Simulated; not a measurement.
# C₃BF₉O₃: single points with varied inputs, part 2 of 2

Gaussian basis; the settings change from run to run. Earlier steps stand in the parts before.

## Step 6: RPA/def2-SVPD

in.yaml

```yaml
crystal:
  periodic: [false, false, false]
  atoms:
    - {symbol: F, position_ang: [-3.035598, 0.780518, 1.522412]}
    - {symbol: C, position_ang: [-1.728862, 0.608082, 1.578355]}
    - {symbol: F, position_ang: [-1.168244, 1.739356, 1.990358]}
    - {symbol: F, position_ang: [-1.463111, -0.339422, 2.470230]}
    - {symbol: O, position_ang: [-1.296712, 0.261046, 0.340533]}
    - {symbol: B, position_ang: [-0.001386, -0.001093, 0.002671]}
    - {symbol: O, position_ang: [0.979281, 0.077886, 0.947551]}
    - {symbol: C, position_ang: [2.296899, -0.159712, 0.731190]}
    - {symbol: F, position_ang: [2.800950, 0.676347, -0.169229]}
    - {symbol: F, position_ang: [2.504965, -1.402224, 0.310831]}
    - {symbol: F, position_ang: [2.936736, 0.012639, 1.871951]}
    - {symbol: O, position_ang: [0.313284, -0.342186, -1.280056]}
    - {symbol: C, position_ang: [-0.572360, -0.452641, -2.301242]}
    - {symbol: F, position_ang: [0.094342, -0.798478, -3.385829]}
    - {symbol: F, position_ang: [-1.489349, -1.380515, -2.052229]}
    - {symbol: F, position_ang: [-1.193837, 0.697896, -2.533297]}
basis:
  gaussian: {orbitals: def2-SVPD}
hamiltonian: {xc: {name: HF}}
correlation: {method: rpa}
```

Run with:

```console
$ dft run in.yaml --threads 11 --pin off --events-out ev --progress --plain --max-ram 120832MiB --backend cuda --devices 0, --max-vram 75GiB
```

Output:

```text
Functional definition: HF
  name "HF"
  cite "Fock, Z. Phys. 61, 126 (1930) doi:10.1007/BF01340294"
  parent pbe
  exchange = exact_x
  correlation = 0
3456 factors; integrals over basis functions are off by at most 1.1e-3 eV
mean field evaluation 1: about -34194.6567 eV, gradient 8.6e1 eV
mean field evaluation 2: about -34194.9501 eV, gradient 8.6e1 eV
mean field evaluation 4: about -34207.8031 eV, gradient 5.3e0 eV
mean field evaluation 8: about -34207.9090 eV, gradient 4.1e-1 eV
mean field -34207.90961590 eV, -1257.1174914303 hartree, gradient 2.7e-6 eV, S^2 0.000000; 0 other end points of the search recorded, 0 dependent functions left out
16 core orbitals not correlated: weight in the atoms' cores, before any rotation towards them, 1.000 or more for the frozen orbitals, at most 0.000 for the correlated occupied ones
reference -34207.90961590 eV, -1257.1174914303 hartree; 48, 48 occupied and 292, 292 virtual orbitals, 3456 factors
Total energy: -34288.46671594 eV, -1260.0779102533 hartree
```

Wall time 2.4 s (1 × H100 with 11 threads of AMD EPYC 7R13, shared host); peak host memory 2.2 GiB.

## Step 7: revPBE/aug-cc-pVDZ

Set apart from the defaults: charge +1, multiplicity 2, high accuracy, the search for lower states set to light.

Changes to in.yaml since step 6:

```diff
@@ -20,4 +20,7 @@
 basis:
-  gaussian: {orbitals: def2-SVPD}
-hamiltonian: {xc: {name: HF}}
-correlation: {method: rpa}
+  gaussian: {orbitals: aug-cc-pVDZ}
+total_charge: 1
+magnetization: {spin_polarized: true, initial_magnetization: 1}
+hamiltonian: {xc: {name: revPBE}}
+accuracy: high
+scf: {lower_state_search: light}
```

Same command.

Output (excerpt; [...] marks lines left out):

```text
Functional definition: revPBE
  name "revPBE"
  cite "Zhang & Yang, Phys. Rev. Lett. 80, 890 (1998) doi:10.1103/PhysRevLett.80.890"
  cite "Perdew, Burke & Ernzerhof, Phys. Rev. Lett. 77, 3865 (1996) doi:10.1103/PhysRevLett.77.3865"
[...]
7562 factors; integrals over basis functions are off by at most 2.8e-9 eV
[...]
mean field -34365.51692950 eV, -1262.9094533752 hartree, gradient 6.1e-8 eV, S^2 0.751465; 10 other end points of the search recorded, 0 dependent functions left out
reference -34365.51694278 eV, -1262.9094538631 hartree; 64, 63 occupied and 304, 305 virtual orbitals, 7562 factors
Total energy: -34365.51694278 eV, -1262.9094538631 hartree
```

It took 14 s on 1 × H100 with 11 threads of AMD EPYC 7R13, shared host; peak host memory 2 GiB.

⟨S²⟩ 0.751.

## Step 8: BCCD(T)/6-31G*

This run has the search for lower states set to light.

Changes to in.yaml since step 7:

```diff
@@ -20,7 +20,5 @@
 basis:
-  gaussian: {orbitals: aug-cc-pVDZ}
-total_charge: 1
-magnetization: {spin_polarized: true, initial_magnetization: 1}
-hamiltonian: {xc: {name: revPBE}}
-accuracy: high
+  gaussian: {orbitals: "6-31G*"}
+hamiltonian: {xc: {name: HF}}
+correlation: {method: bccd_t}
 scf: {lower_state_search: light}
```

The command is unchanged.

Output (excerpt; [...] marks lines left out):

```text
Functional definition: HF
  name "HF"
  cite "Fock, Z. Phys. 61, 126 (1930) doi:10.1007/BF01340294"
  parent pbe
[...]
2083 factors; integrals over basis functions are off by at most 1.0e-3 eV
[...]
mean field -34233.45649826 eV, -1258.0563220408 hartree, gradient 6.6e-6 eV, S^2 0.000000; 0 other end points of the search recorded, 0 dependent functions left out
16 core orbitals not correlated: weight in the atoms' cores, before any rotation towards them, 1.000 or more for the frozen orbitals, at most 0.000 for the correlated occupied ones
reference -34233.45649826 eV, -1258.0563220408 hartree; 48, 48 occupied and 176, 176 virtual orbitals, 2083 factors
second order -67.70337611 eV of doubles, -0.00000000 eV of singles
cycle   1  -66.37434015 eV  change     1.3e0 eV  update   1.8e-1
[...]
cycle   9  -68.06763607 eV  change    5.0e-6 eV  update   1.6e-5
perturbative correction -1.95930365 eV, -0.0720030809 hartree
Total energy: -34303.48343797 eV, -1260.6297646093 hartree
```

Run time: 6.5 s. Hardware: 1 × H100 with 11 threads of AMD EPYC 7R13, shared host; peak host memory 0.85 GiB.

## Step 9: r2SCAN0/cc-pCVTZ

Options: charge -1, multiplicity 2.

Changes to in.yaml since step 8:

```diff
@@ -20,5 +20,6 @@
 basis:
-  gaussian: {orbitals: "6-31G*"}
-hamiltonian: {xc: {name: HF}}
-correlation: {method: bccd_t}
-scf: {lower_state_search: light}
+  gaussian: {orbitals: cc-pCVTZ}
+total_charge: -1
+magnetization: {spin_polarized: true, initial_magnetization: 1}
+hamiltonian: {xc: {name: r2SCAN0}}
+output: {forces: true}
```

The command is unchanged.

Output (excerpt; [...] marks lines left out):

```text
Functional definition: r2SCAN0
  name "r2SCAN0"
  cite "Bursch, Neugebauer, Ehlert & Grimme, J. Chem. Phys. 156, 134105 (2022) doi:10.1063/5.0086040"
  cite "Furness, Kaplan, Ning, Perdew & Sun, J. Phys. Chem. Lett. 11, 8208 (2020) doi:10.1021/acs.jpclett.0c02405"
  cite "Furness, Kaplan, Ning, Perdew & Sun, J. Phys. Chem. Lett. 11, 9248 (2020) doi:10.1021/acs.jpclett.0c03077"
  parent r2scan
[...]
3416 factors; their error is unknown
[...]
mean field -34378.01027310 eV, -1263.3685752842 hartree, gradient 4.4e-5 eV, S^2 0.754074; 2 other end points of the search recorded, 0 dependent functions left out
[...]
reference -34378.01028139 eV, -1263.3685755888 hartree; 65, 64 occupied and 623, 624 virtual orbitals, 3416 factors
Total energy: -34378.01028139 eV, -1263.3685755888 hartree
Atom 0 at    -3.035598     0.780518     1.522412 Å, force    -0.553952     0.177467     0.427309 eV/Å
[...]
Atom 6 at     0.979281     0.077886     0.947551 Å, force     4.896483    -0.180369     2.233220 eV/Å
Atom 7 at     2.296899    -0.159712     0.731190 Å, force    -4.343310     0.745516     0.553832 eV/Å
Atom 8 at     2.800950     0.676347    -0.169229 Å, force     0.720070     0.039526    -0.320003 eV/Å
Atom 9 at     2.504965    -1.402224     0.310831 Å, force     0.662925    -0.362537    -0.227072 eV/Å
Atom 10 at     2.936736     0.012639     1.871951 Å, force     0.668451    -0.032505     0.270392 eV/Å
Atom 11 at     0.313284    -0.342186    -1.280056 Å, force    -0.615810    -1.121528    -5.229439 eV/Å
Atom 12 at    -0.572360    -0.452641    -2.301242 Å, force     2.778697     0.400652     3.441808 eV/Å
Atom 13 at     0.094342    -0.798478    -3.385829 Å, force    -0.114384    -0.144924    -0.697705 eV/Å
Atom 14 at    -1.489349    -1.380515    -2.052229 Å, force    -0.634290    -0.221068    -0.414540 eV/Å
Atom 15 at    -1.193837     0.697896    -2.533297 Å, force    -0.577355     0.180303    -0.507351 eV/Å
Dipole moment:    -0.000031    -0.000243     0.000058 e Å
```

It took 4.4 s on 1 × H100 with 11 threads of AMD EPYC 7R13, shared host; peak host memory 1.8 GiB.

Largest force 5.385 eV/Å, ⟨S²⟩ 0.754.

## Step 10: RPBE/def2-mTZVP

This run has a grid of angular degree 47, the search for lower states set to full.

Changes to in.yaml since step 9:

```diff
@@ -20,6 +20,5 @@
 basis:
-  gaussian: {orbitals: cc-pCVTZ}
-total_charge: -1
-magnetization: {spin_polarized: true, initial_magnetization: 1}
-hamiltonian: {xc: {name: r2SCAN0}}
+  gaussian: {orbitals: def2-mTZVP, final_grid: {core_spheres: 20, valence_spheres: 16, degree: 47}}
+hamiltonian: {xc: {name: RPBE}}
+scf: {lower_state_search: full}
 output: {forces: true}
```

Launched as before.

Output (excerpt; [...] marks lines left out):

```text
Functional definition: RPBE
  name "RPBE"
  cite "Hammer, Hansen & Nørskov, Phys. Rev. B 59, 7413 (1999) doi:10.1103/PhysRevB.59.7413"
  cite "Perdew, Burke & Ernzerhof, Phys. Rev. Lett. 77, 3865 (1996) doi:10.1103/PhysRevLett.77.3865"
[...]
2469 factors; their error is unknown
[...]
mean field -34394.77888832 eV, -1263.9848105272 hartree, gradient 8.4e-5 eV, S^2 0.000000; 0 other end points of the search recorded, 0 dependent functions left out
[...]
reference -34394.77892711 eV, -1263.9848119527 hartree; 64, 64 occupied and 255, 255 virtual orbitals, 2469 factors
Total energy: -34394.77892711 eV, -1263.9848119527 hartree
Atom 0 at    -3.035598     0.780518     1.522412 Å, force    -1.657131     0.215694    -0.084173 eV/Å
Atom 1 at    -1.728862     0.608082     1.578355 Å, force     0.141576    -0.078732    -0.254166 eV/Å
[...]
Atom 6 at     0.979281     0.077886     0.947551 Å, force    -0.586208     0.253160     0.733584 eV/Å
Atom 7 at     2.296899    -0.159712     0.731190 Å, force    -0.298328     0.042308    -0.000583 eV/Å
Atom 8 at     2.800950     0.676347    -0.169229 Å, force     0.657513     1.057715    -1.092929 eV/Å
Atom 9 at     2.504965    -1.402224     0.310831 Å, force     0.285254    -1.557268    -0.488907 eV/Å
Atom 10 at     2.936736     0.012639     1.871951 Å, force     0.799818     0.221690     1.452764 eV/Å
Atom 11 at     0.313284    -0.342186    -1.280056 Å, force     0.955132    -0.099946     0.153518 eV/Å
Atom 12 at    -0.572360    -0.452641    -2.301242 Å, force     0.156850     0.036595     0.254523 eV/Å
Atom 13 at     0.094342    -0.798478    -3.385829 Å, force     0.857174    -0.438542    -1.368482 eV/Å
Atom 14 at    -1.489349    -1.380515    -2.052229 Å, force    -1.130931    -1.179554     0.274298 eV/Å
Atom 15 at    -1.193837     0.697896    -2.533297 Å, force    -0.759173     1.435212    -0.330724 eV/Å
Dipole moment:    -0.000005     0.000045    -0.000018 e Å
```

Run time: 1.6 s. Hardware: 1 × H100 with 11 threads of AMD EPYC 7R13, shared host; peak host memory 0.93 GiB.

Largest force 1.673 eV/Å, dipole 0.00 D.

## Step 11: All runs side by side

```
             level  charge  multiplicity               geometry  functions  energy (eV)   time
  wPBEh/def2-mTZVP       0             1  relaxed, point charge        319   -34368.414  1.5 s
B2PLYP/aug-cc-pVDZ       1             2  relaxed, point charge        368   -34353.439   12 s
   wB97X-V/pcseg-2       0             1   shaken, point charge        480   -34372.020    4 s
r2SCANh/def2-mTZVP       0             3                relaxed        319   -34399.296   12 s
     RPA/def2-SVPD       0             1                relaxed        356   -34288.467  2.4 s
revPBE/aug-cc-pVDZ       1             2                relaxed        368   -34365.517   14 s
    BCCD(T)/6-31G*       0             1                relaxed        240   -34303.483  6.5 s
  r2SCAN0/cc-pCVTZ      -1             2                relaxed        688   -34378.010  4.4 s
   RPBE/def2-mTZVP       0             1                relaxed        319   -34394.779  1.6 s
```

## Step 12: What came out

What follows sums up all 2 parts.

| quantity | value |
| --- | --- |
| runs | 9 |
| quickest | wPBEh/def2-mTZVP, 1.5 s |
| slowest | revPBE/aug-cc-pVDZ, 14 s |
| spread of total energies, same state and geometry | 106.3 eV |

In words: Run time spans a factor of 9, from wPBEh/def2-mTZVP to revPBE/aug-cc-pVDZ. The jobs differ in tasks and options as well as level. The totals spread over 106 eV; they can't be compared across methods or bases. At the PBE0-D4/def2-TZVP geometry and in the same state, runs without warnings or point charges leave forces up to 1.67 eV/Å (RPBE/def2-mTZVP).
